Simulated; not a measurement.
**MgSn2O3: from a guess to a relaxed structure**

The task: take a trial cell of MgSn2O3 to zero force and stress.

Computed with an electronic-structure code (DFT PBE, scalar-relativistic, plane waves, PAW, unless a step's input says otherwise).

**1. The structure to begin with**

The structure is trigonal, space group R-3m (No. 166). Conventional cell: a = 5.248 Å, b = 5.248 Å, c = 13.049 Å, α = 90.00°, β = 90.00°, γ = 120.00°. Mg (site symmetry -3m) is surrounded by 6 O at 2.65 Å. Sn (site symmetry 3m) has 3 Mg at 3.08 Å and 9 O at 3.09 to 3.11 Å and 4 Sn at 3.22 to 3.27 Å as nearest neighbours. Around O (site symmetry 2/m) lie 4 O at 2.62 Å and 2 Mg at 2.65 Å and 6 Sn at 3.09 to 3.11 Å.

As a file:

```cif
data_structure
_symmetry_space_group_name_H-M 'R-3m:H'
_symmetry_Int_Tables_number 166
_cell_length_a 5.2478
_cell_length_b 5.2478
_cell_length_c 13.0487
_cell_angle_alpha 90.000
_cell_angle_beta 90.000
_cell_angle_gamma 120.000
_cell_volume 311.21
loop_
_atom_site_label
_atom_site_type_symbol
_atom_site_symmetry_multiplicity
_atom_site_Wyckoff_symbol
_atom_site_fract_x
_atom_site_fract_y
_atom_site_fract_z
_atom_site_occupancy
Mg1 Mg 3 b 0.66667 0.33333 0.83333 1
Sn1 Sn 6 c 0.00000 0.00000 0.87487 1
O1 O 9 e 0.00000 0.50000 0.00000 1
```

A structure generator made this guess: species swapped into a database cell of Eu2Al3Ga (R-3m, No. 166), with Sn on the Eu sites, O on the Al sites and Mg on the Ga sites. The dimensions are guesses.

**2. Probe: one point on a coarse mesh**

Contents of input.yaml:

```yaml
crystal:
  lattice:
    - [2.62391248, 1.51491658, 4.34956934]
    - [-2.62391248, 1.51491658, 4.34956934]
    - [0.0, -3.02983315, 4.34956934]
  atoms:
    - { symbol: Mg, position: [0.5, 0.5, 0.5] }
    - { symbol: Sn, position: [0.87487203, 0.87487203, 0.87487203] }
    - { symbol: Sn, position: [0.12512797, 0.12512797, 0.12512797] }
    - { symbol: O, position: [0.0, 0.5, 0.5] }
    - { symbol: O, position: [0.5, 0.0, 0.5] }
    - { symbol: O, position: [0.5, 0.5, 0.0] }
basis:
  ecutwfc: 420
kpoints:
  mp_grid: { grid: [6, 6, 6] }
hamiltonian:
  xc: pbe
scf:
  occupations: { method: gaussian, width: 0.1 }
  lower_state_search: "off"
output:
  forces: true
  stress: true
  eigenvalues: true
```

On the command line:

```sh
$ dft run input.yaml --threads 1 --pin off --max-ram 2560MiB --backend cpu --events-out ev --progress --plain --runs-dir out
```

What it wrote, shortened:

```text
[...]
SCF converged after 7 iterations
Free energy (F): -15665.824751 eV
[...]
E sigma→0 (E₀):  -15665.805677 eV
Entropy (-TS):   -0.038149 eV (-6.358 meV/atom)
Fermi energy:    7.419351 eV
[...]
--- Forces (eV/Å), atoms counted from 1 ---
  atom   1  Mg     0.00000000    -0.00000000    -0.00000000
  atom   2  Sn     0.00000000     0.00000000     0.07302500
  atom   3  Sn    -0.00000000    -0.00000000    -0.07302500
  atom   4  O      0.00000000    -0.00000000    -0.00000000
  atom   5  O     -0.00000000     0.00000000    -0.00000000
  atom   6  O      0.00000000    -0.00000000     0.00000000
[...]
--- Stress (GPa, compression-positive) ---
       -2.477071       0.000000      -0.000000
        0.000000      -2.477071      -0.000000
       -0.000000      -0.000000     -25.949967
  P = ⅓ Tr σ = -10.3014 GPa (-103.014 kbar)
--- Band table (eV; the first three rows and the last of 32) ---
[...]
```

Run time: 6.8 s. Hardware: 1 thread of Arm Neoverse V1, shared host; peak memory 0.39 GiB.

From the probe: pressure -10.3 GPa, largest force 0.07 eV/Å, gap on this mesh none (metal). A guess like this is first relaxed loosely on the coarse mesh.

(Part 1 of 3 ends here.)
